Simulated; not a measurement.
# Al6N7 zinc blende off sphere (Al6N7H20+): single points with varied inputs

How do the results and run time of Al6N7 zinc blende off sphere (Al6N7H20+) respond when the settings are drawn wide?

Method: the settings change from run to run; program: unnamed code, Gaussian basis.

## (1) The geometry

The geometry comes from an earlier relaxation with PBE-D4/def2-SVP; it is a stationary point, not always the lowest conformer.

33 atoms, charge 1, spin multiplicity 1.

Atoms are counted from 1 here; the program's logs count them from 0.

Bond lengths: N1–Al9 2.008 Å, N1–Al10 1.940 Å, N1–H14 1.035 Å, N1–H15 1.035 Å, N2–Al8 1.971 Å, N2–Al11 1.971 Å, N2–H16 1.035 Å, N2–H17 1.036 Å, N3–Al9 1.954 Å, N3–Al12 1.954 Å, N3–H18 1.034 Å, N3–H19 1.038 Å, N4–Al8 1.982 Å, N4–Al9 1.911 Å, N4–Al13 1.904 Å, N4–H20 1.035 Å, N5–Al10 1.946 Å, N5–Al13 1.989 Å and more. Angles: Al9–N1–Al10 120.4°, Al9–N1–H14 108.0°, Al9–N1–H15 105.9°, Al10–N1–H14 109.9°, Al10–N1–H15 109.3°, H14–N1–H15 101.7°, Al8–N2–Al11 118.8°, Al8–N2–H16 110.8°, Al8–N2–H17 105.8°, Al11–N2–H16 110.8°, Al11–N2–H17 105.8°, H16–N2–H17 103.2°, Al9–N3–Al12 120.4°, Al9–N3–H18 110.2°, Al9–N3–H19 105.5°, Al12–N3–H18 110.2°, Al12–N3–H19 105.4°, H18–N3–H19 103.6° and more.

As a file:

```
atom     x (Å)     y (Å)     z (Å)
  N1   0.55887  -2.70910   0.47955
  N2  -2.25496   2.25370  -0.94664
  N3   0.69960  -0.69669  -1.75555
  N4  -1.61067  -0.53900   0.31256
  N5   0.48655  -0.48856   2.57828
  N6   0.53665   1.61090   0.31583
  N7   2.70900  -0.55691   0.48120
 Al8  -2.74788   0.34785  -1.04686
 Al9  -0.64641  -1.75029  -0.80825
Al10   1.70798  -1.70785   1.68020
Al11  -0.34962   2.74904  -1.04294
Al12   1.75005   0.64974  -0.80539
Al13  -0.67035   0.66746   1.44550
 H14   1.12104  -3.39291  -0.05719
 H15  -0.05520  -3.33194   1.03341
 H16  -2.71404   2.71092  -0.13977
 H17  -2.70586   2.70543  -1.76255
 H18   1.32286  -1.31802  -2.29775
 H19   0.17887  -0.17546  -2.48684
 H20  -2.28711  -1.06132   0.89665
 H21  -0.12202  -1.01893   3.22616
 H22   1.01598   0.12078   3.22621
 H23   1.05750   2.28706   0.90158
 H24   3.39271  -1.11830  -0.05648
 H25   3.33192   0.05652   1.03564
 H26  -2.01039  -0.22060  -2.37988
 H27  -4.29441   0.12126  -0.74648
 H28  -1.40056  -2.89143  -1.60946
 H29   2.59221  -2.59197   2.65792
 H30   0.22152   2.01351  -2.37575
 H31  -0.12563   4.29549  -0.73963
 H32   2.89128   1.40572  -1.60448
 H33  -1.57952   1.57389   2.39119
```

## (2) r2SCANh/6-31++G**

Options: density fitting with cc-pVTZ-jkfit, high accuracy.

in.yaml

```yaml
crystal:
  periodic: [false, false, false]
  atoms:
    - {symbol: N, position_ang: [0.558873, -2.709101, 0.479550]}
    - {symbol: N, position_ang: [-2.254956, 2.253704, -0.946643]}
    - {symbol: N, position_ang: [0.699603, -0.696688, -1.755551]}
    - {symbol: N, position_ang: [-1.610673, -0.539000, 0.312560]}
    - {symbol: N, position_ang: [0.486551, -0.488562, 2.578284]}
    - {symbol: N, position_ang: [0.536651, 1.610903, 0.315835]}
    - {symbol: N, position_ang: [2.708996, -0.556912, 0.481205]}
    - {symbol: Al, position_ang: [-2.747879, 0.347851, -1.046863]}
    - {symbol: Al, position_ang: [-0.646406, -1.750295, -0.808247]}
    - {symbol: Al, position_ang: [1.707979, -1.707854, 1.680197]}
    - {symbol: Al, position_ang: [-0.349615, 2.749040, -1.042942]}
    - {symbol: Al, position_ang: [1.750045, 0.649737, -0.805386]}
    - {symbol: Al, position_ang: [-0.670347, 0.667462, 1.445501]}
    - {symbol: H, position_ang: [1.121043, -3.392913, -0.057194]}
    - {symbol: H, position_ang: [-0.055195, -3.331937, 1.033411]}
    - {symbol: H, position_ang: [-2.714036, 2.710920, -0.139766]}
    - {symbol: H, position_ang: [-2.705858, 2.705426, -1.762549]}
    - {symbol: H, position_ang: [1.322859, -1.318016, -2.297750]}
    - {symbol: H, position_ang: [0.178873, -0.175461, -2.486837]}
    - {symbol: H, position_ang: [-2.287109, -1.061319, 0.896654]}
    - {symbol: H, position_ang: [-0.122022, -1.018935, 3.226163]}
    - {symbol: H, position_ang: [1.015977, 0.120781, 3.226214]}
    - {symbol: H, position_ang: [1.057496, 2.287057, 0.901578]}
    - {symbol: H, position_ang: [3.392706, -1.118302, -0.056478]}
    - {symbol: H, position_ang: [3.331922, 0.056524, 1.035637]}
    - {symbol: H, position_ang: [-2.010390, -0.220598, -2.379878]}
    - {symbol: H, position_ang: [-4.294409, 0.121256, -0.746480]}
    - {symbol: H, position_ang: [-1.400562, -2.891432, -1.609464]}
    - {symbol: H, position_ang: [2.592215, -2.591966, 2.657917]}
    - {symbol: H, position_ang: [0.221525, 2.013512, -2.375746]}
    - {symbol: H, position_ang: [-0.125626, 4.295489, -0.739634]}
    - {symbol: H, position_ang: [2.891280, 1.405716, -1.604482]}
    - {symbol: H, position_ang: [-1.579519, 1.573891, 2.391192]}
basis:
  gaussian: {orbitals: "6-31++G**", fitting: {mean_field: cc-pVTZ-jkfit}}
total_charge: 1
hamiltonian: {xc: {name: r2SCANh}}
accuracy: high
scf: {omitted_lower_state_checks: [starts]}
```

Started as:

```
$ dft run in.yaml --threads 2 --pin off --events-out ev --progress --plain --max-ram 22528MiB --backend cuda --devices 0, --max-vram 18GiB
```

Output:

```text
Functional definition: r2SCANh
  name "r2SCANh"
  cite "Bursch, Neugebauer, Ehlert & Grimme, J. Chem. Phys. 156, 134105 (2022) doi:10.1063/5.0086040"
  cite "Furness, Kaplan, Ning, Perdew & Sun, J. Phys. Chem. Lett. 11, 8208 (2020) doi:10.1021/acs.jpclett.0c02405"
  cite "Furness, Kaplan, Ning, Perdew & Sun, J. Phys. Chem. Lett. 11, 9248 (2020) doi:10.1021/acs.jpclett.0c03077"
  parent r2scan
  parameter a = 0.1
  parameter k0 = 0.174
  parameter k1 = 0.065
  parameter a1 = 4.9479
  exchange = (1 - a)*r2scan_x(k0 = k0, k1 = k1, a1 = a1) + a*exact_x
  correlation = r2scan_c
these checks for a lower state are left out or cut short: starts
1879 factors; integrals over basis functions are off by at most 8.3e-2 eV
mean field evaluation 1: about -50279.0290 eV, gradient 1.7e2 eV
mean field evaluation 2: about -50148.6507 eV, gradient 2.8e2 eV
mean field evaluation 4: about -50335.3385 eV, gradient 2.2e1 eV
mean field evaluation 8: about -50336.3954 eV, gradient 2.0e-1 eV
mean field evaluation 16: about -50336.3955 eV, gradient 3.3e-5 eV
mean field -50336.39552799 eV, -1849.8284164192 hartree, gradient 6.7e-8 eV, S^2 0.000000; 0 other end points of the search recorded, 0 dependent functions left out
reference -50336.39553182 eV, -1849.8284165601 hartree; 73, 73 occupied and 318, 318 virtual orbitals, 1879 factors
Total energy: -50336.39553182 eV, -1849.8284165601 hartree
Checks for a lower state left out: starts
```

Run time: 7 s. Hardware: 1 × H100 (card shared with other runs) with 2 threads of AMD EPYC 7R13, shared host; peak host memory 1.2 GiB.

## (3) SPW92/6-31G

Set apart from the defaults: atoms shaken by 0.08 Å.

in.yaml

```yaml
crystal:
  periodic: [false, false, false]
  atoms:
    - {symbol: N, position_ang: [0.493560, -2.630392, 0.509662]}
    - {symbol: N, position_ang: [-2.313026, 2.346175, -0.973292]}
    - {symbol: N, position_ang: [0.605148, -0.664242, -1.757390]}
    - {symbol: N, position_ang: [-1.578660, -0.577355, 0.247065]}
    - {symbol: N, position_ang: [0.429997, -0.462078, 2.619232]}
    - {symbol: N, position_ang: [0.461836, 1.594923, 0.266836]}
    - {symbol: N, position_ang: [2.857685, -0.642625, 0.672917]}
    - {symbol: Al, position_ang: [-2.741311, 0.264926, -1.213608]}
    - {symbol: Al, position_ang: [-0.668995, -1.824047, -0.886981]}
    - {symbol: Al, position_ang: [1.779332, -1.661667, 1.680700]}
    - {symbol: Al, position_ang: [-0.428081, 2.752465, -1.147571]}
    - {symbol: Al, position_ang: [1.725711, 0.686136, -0.743441]}
    - {symbol: Al, position_ang: [-0.786950, 0.690275, 1.506278]}
    - {symbol: H, position_ang: [1.011757, -3.405099, -0.109974]}
    - {symbol: H, position_ang: [-0.083129, -3.357924, 0.961490]}
    - {symbol: H, position_ang: [-2.739058, 2.648440, -0.094684]}
    - {symbol: H, position_ang: [-2.601760, 2.652498, -1.725030]}
    - {symbol: H, position_ang: [1.328350, -1.216872, -2.288968]}
    - {symbol: H, position_ang: [0.050592, -0.155737, -2.376860]}
    - {symbol: H, position_ang: [-2.447288, -1.012066, 0.909541]}
    - {symbol: H, position_ang: [-0.079035, -1.056075, 3.110881]}
    - {symbol: H, position_ang: [0.924728, 0.198862, 3.213639]}
    - {symbol: H, position_ang: [1.188254, 2.343085, 0.971421]}
    - {symbol: H, position_ang: [3.527379, -1.029896, -0.044788]}
    - {symbol: H, position_ang: [3.456687, 0.004138, 1.065025]}
    - {symbol: H, position_ang: [-2.026502, -0.160477, -2.394906]}
    - {symbol: H, position_ang: [-4.386753, 0.294281, -0.717792]}
    - {symbol: H, position_ang: [-1.399196, -2.809009, -1.534553]}
    - {symbol: H, position_ang: [2.463314, -2.523125, 2.715919]}
    - {symbol: H, position_ang: [0.145626, 1.942527, -2.425920]}
    - {symbol: H, position_ang: [-0.104435, 4.429924, -0.728930]}
    - {symbol: H, position_ang: [2.891658, 1.358955, -1.677895]}
    - {symbol: H, position_ang: [-1.709404, 1.583346, 2.405499]}
basis:
  gaussian: {orbitals: 6-31G}
total_charge: 1
hamiltonian: {xc: {name: SPW92}}
scf: {omitted_lower_state_checks: [starts]}
```

Launched as before.

Output:

```text
Functional definition: SPW92
  name "SPW92"
  cite "Dirac, Proc. Camb. Phil. Soc. 26, 376 (1930) doi:10.1017/S0305004100016108"
  cite "Slater, Phys. Rev. 81, 385 (1951) doi:10.1103/PhysRev.81.385"
  cite "Perdew & Wang, Phys. Rev. B 45, 13244 (1992) doi:10.1103/PhysRevB.45.13244"
  exchange = slater_x
  correlation = pw_c
these checks for a lower state are left out or cut short: starts
3030 factors; their error is unknown
mean field evaluation 1: about -50008.5311 eV, gradient 1.8e2 eV
mean field evaluation 2: about -49703.6915 eV, gradient 3.6e2 eV
mean field evaluation 4: about -50068.0889 eV, gradient 5.4e1 eV
mean field evaluation 8: about -50074.9020 eV, gradient 3.9e-1 eV
mean field evaluation 16: about -50074.7771 eV, gradient 4.2e-3 eV
mean field -50074.77705312 eV, -1840.2141147993 hartree, gradient 7.3e-5 eV, S^2 0.000000; 0 other end points of the search recorded, 0 dependent functions left out
reference -50074.77714235 eV, -1840.2141180782 hartree; 73, 73 occupied and 108, 108 virtual orbitals, 3030 factors
Total energy: -50074.77714235 eV, -1840.2141180782 hartree
Checks for a lower state left out: starts
```

Run time: 3.6 s. Hardware: 1 × H100 (card shared with other runs) with 2 threads of AMD EPYC 7R13, shared host.

## (4) CAM-B3LYP/def2-TZVP

Options: multiplicity 3, density fitting with def2-universal-jkfit, finite nuclei.

in.yaml

```yaml
crystal:
  periodic: [false, false, false]
  atoms:
    - {symbol: N, position_ang: [0.558873, -2.709101, 0.479550]}
    - {symbol: N, position_ang: [-2.254956, 2.253704, -0.946643]}
    - {symbol: N, position_ang: [0.699603, -0.696688, -1.755551]}
    - {symbol: N, position_ang: [-1.610673, -0.539000, 0.312560]}
    - {symbol: N, position_ang: [0.486551, -0.488562, 2.578284]}
    - {symbol: N, position_ang: [0.536651, 1.610903, 0.315835]}
    - {symbol: N, position_ang: [2.708996, -0.556912, 0.481205]}
    - {symbol: Al, position_ang: [-2.747879, 0.347851, -1.046863]}
    - {symbol: Al, position_ang: [-0.646406, -1.750295, -0.808247]}
    - {symbol: Al, position_ang: [1.707979, -1.707854, 1.680197]}
    - {symbol: Al, position_ang: [-0.349615, 2.749040, -1.042942]}
    - {symbol: Al, position_ang: [1.750045, 0.649737, -0.805386]}
    - {symbol: Al, position_ang: [-0.670347, 0.667462, 1.445501]}
    - {symbol: H, position_ang: [1.121043, -3.392913, -0.057194]}
    - {symbol: H, position_ang: [-0.055195, -3.331937, 1.033411]}
    - {symbol: H, position_ang: [-2.714036, 2.710920, -0.139766]}
    - {symbol: H, position_ang: [-2.705858, 2.705426, -1.762549]}
    - {symbol: H, position_ang: [1.322859, -1.318016, -2.297750]}
    - {symbol: H, position_ang: [0.178873, -0.175461, -2.486837]}
    - {symbol: H, position_ang: [-2.287109, -1.061319, 0.896654]}
    - {symbol: H, position_ang: [-0.122022, -1.018935, 3.226163]}
    - {symbol: H, position_ang: [1.015977, 0.120781, 3.226214]}
    - {symbol: H, position_ang: [1.057496, 2.287057, 0.901578]}
    - {symbol: H, position_ang: [3.392706, -1.118302, -0.056478]}
    - {symbol: H, position_ang: [3.331922, 0.056524, 1.035637]}
    - {symbol: H, position_ang: [-2.010390, -0.220598, -2.379878]}
    - {symbol: H, position_ang: [-4.294409, 0.121256, -0.746480]}
    - {symbol: H, position_ang: [-1.400562, -2.891432, -1.609464]}
    - {symbol: H, position_ang: [2.592215, -2.591966, 2.657917]}
    - {symbol: H, position_ang: [0.221525, 2.013512, -2.375746]}
    - {symbol: H, position_ang: [-0.125626, 4.295489, -0.739634]}
    - {symbol: H, position_ang: [2.891280, 1.405716, -1.604482]}
    - {symbol: H, position_ang: [-1.579519, 1.573891, 2.391192]}
basis:
  gaussian: {orbitals: def2-TZVP, fitting: {mean_field: def2-universal-jkfit}, nuclear_model: gaussian}
total_charge: 1
magnetization: {spin_polarized: true, initial_magnetization: 2}
hamiltonian: {xc: {name: CAM-B3LYP}}
scf: {omitted_lower_state_checks: [starts]}
output: {forces: true}
```

Launched as before.

Output:

```text
Functional definition: CAM-B3LYP
  name "CAM-B3LYP"
  cite "Yanai, Tew & Handy, Chem. Phys. Lett. 393, 51 (2004) doi:10.1016/j.cplett.2004.06.011"
  cite "Iikura, Tsuneda, Yanai & Hirao, J. Chem. Phys. 115, 3540 (2001) doi:10.1063/1.1383587"
  cite "Becke, Phys. Rev. A 38, 3098 (1988) doi:10.1103/PhysRevA.38.3098"
  cite "Lee, Yang & Parr, Phys. Rev. B 37, 785 (1988) doi:10.1103/PhysRevB.37.785"
  cite "Vosko, Wilk & Nusair, Can. J. Phys. 58, 1200 (1980) doi:10.1139/p80-159"
  parameter alpha = 0.19
  parameter beta = 0.46
  parameter omega = 0.33/bohr
  parameter ac = 0.81
  # Exact exchange under (alpha + beta erf(omega r))/r, Becke's under what is left of 1/r.
  exchange = (1 - alpha - beta)*b88_x + beta*b88_x_sr(omega) + alpha*exact_x + beta*exact_x_lr(omega)
  correlation = (1 - ac)*vwn5_c + ac*lyp_c
these checks for a lower state are left out or cut short: starts
1667 factors; integrals over basis functions are off by at most 6.2e-1 eV
1667 factors; integrals over basis functions are off by at most 1.1e-6 eV
mean field evaluation 1: about -50294.0345 eV, gradient 1.1e2 eV
mean field evaluation 2: about -50213.0916 eV, gradient 1.7e2 eV
mean field evaluation 4: about -50341.7176 eV, gradient 1.6e1 eV
mean field evaluation 8: about -50343.0903 eV, gradient 4.3e-1 eV
mean field evaluation 16: about -50343.2896 eV, gradient 8.4e-1 eV
mean field -50343.49372716 eV, -1850.0892704275 hartree, gradient 8.0e-6 eV, S^2 2.014077; 0 other end points of the search recorded, 0 dependent functions left out
the calculation of the forces begins
reference -50343.49396630 eV, -1850.0892792156 hartree; 74, 72 occupied and 485, 487 virtual orbitals, 1667 factors
Total energy: -50343.49396630 eV, -1850.0892792156 hartree
Atom 0 at     0.558873    -2.709101     0.479550 Å, force    -0.032707    -0.470226    -0.015125 eV/Å
Atom 1 at    -2.254956     2.253704    -0.946643 Å, force    -0.193289     0.211462     0.249804 eV/Å
Atom 2 at     0.699603    -0.696688    -1.755551 Å, force    -0.017712    -0.006308    -0.560206 eV/Å
Atom 3 at    -1.610673    -0.539000     0.312560 Å, force    -0.135646     0.550660    -0.355319 eV/Å
Atom 4 at     0.486551    -0.488562     2.578284 Å, force     0.092998     0.001949     0.420271 eV/Å
Atom 5 at     0.536651     1.610903     0.315835 Å, force     0.199993     0.174889    -0.072044 eV/Å
Atom 6 at     2.708996    -0.556912     0.481205 Å, force     0.452291    -0.010678     0.009971 eV/Å
Atom 7 at    -2.747879     0.347851    -1.046863 Å, force     0.649379     1.531822     0.624791 eV/Å
Atom 8 at    -0.646406    -1.750295    -0.808247 Å, force     0.169385    -0.208288     0.273155 eV/Å
Atom 9 at     1.707979    -1.707854     1.680197 Å, force    -0.096177     0.117352    -0.001296 eV/Å
Atom 10 at    -0.349615     2.749040    -1.042942 Å, force    -0.050919     0.026782     0.217030 eV/Å
Atom 11 at     1.750045     0.649737    -0.805386 Å, force     0.057172    -0.058860     0.265410 eV/Å
Atom 12 at    -0.670347     0.667462     1.445501 Å, force     0.093189    -0.044346     0.201674 eV/Å
Atom 13 at     1.121043    -3.392913    -0.057194 Å, force    -0.305471     0.424582     0.284418 eV/Å
Atom 14 at    -0.055195    -3.331937     1.033411 Å, force     0.321439     0.383481    -0.274400 eV/Å
Atom 15 at    -2.714036     2.710920    -0.139766 Å, force     0.390416    -0.142700    -0.239161 eV/Å
Atom 16 at    -2.705858     2.705426    -1.762549 Å, force     0.198022    -0.526925     0.456703 eV/Å
Atom 17 at     1.322859    -1.318016    -2.297750 Å, force    -0.252223     0.312851     0.263081 eV/Å
Atom 18 at     0.178873    -0.175461    -2.486837 Å, force     0.514492    -0.308947     0.439162 eV/Å
Atom 19 at    -2.287109    -1.061319     0.896654 Å, force     0.042772     0.031421    -0.207362 eV/Å
Atom 20 at    -0.122022    -1.018935     3.226163 Å, force     0.293571     0.286358    -0.412249 eV/Å
Atom 21 at     1.015977     0.120781     3.226214 Å, force    -0.246751    -0.326426    -0.370025 eV/Å
Atom 22 at     1.057496     2.287057     0.901578 Å, force    -0.314625    -0.374153    -0.351650 eV/Å
Atom 23 at     3.392706    -1.118302    -0.056478 Å, force    -0.415715     0.301837     0.287428 eV/Å
Atom 24 at     3.331922     0.056524     1.035637 Å, force    -0.379992    -0.329812    -0.287696 eV/Å
Atom 25 at    -2.010390    -0.220598    -2.379878 Å, force    -0.107406    -0.702208    -0.686554 eV/Å
Atom 26 at    -4.294409     0.121256    -0.746480 Å, force    -0.724370    -0.612974    -0.015208 eV/Å
Atom 27 at    -1.400562    -2.891432    -1.609464 Å, force     0.195295     0.046038     0.015872 eV/Å
Atom 28 at     2.592215    -2.591966     2.657917 Å, force    -0.166606     0.158290    -0.205846 eV/Å
Atom 29 at     0.221525     2.013512    -2.375746 Å, force    -0.173544     0.089139     0.210156 eV/Å
Atom 30 at    -0.125626     4.295489    -0.739634 Å, force     0.002911    -0.293487    -0.093395 eV/Å
Atom 31 at     2.891280     1.405716    -1.604482 Å, force    -0.230187    -0.141321     0.147583 eV/Å
Atom 32 at    -1.579519     1.573891     2.391192 Å, force     0.170011    -0.091253    -0.218973 eV/Å
Dipole moment:     0.672802    -0.900204     0.684500 e Å
Checks for a lower state left out: starts
```

It took 14 s on 1 × H100 (card shared with other runs) with 2 threads of AMD EPYC 7R13, shared host; peak host memory 1.4 GiB.

Largest force 1.777 eV/Å, ⟨S²⟩ 2.014.

(Continued in part 2 of 2.)
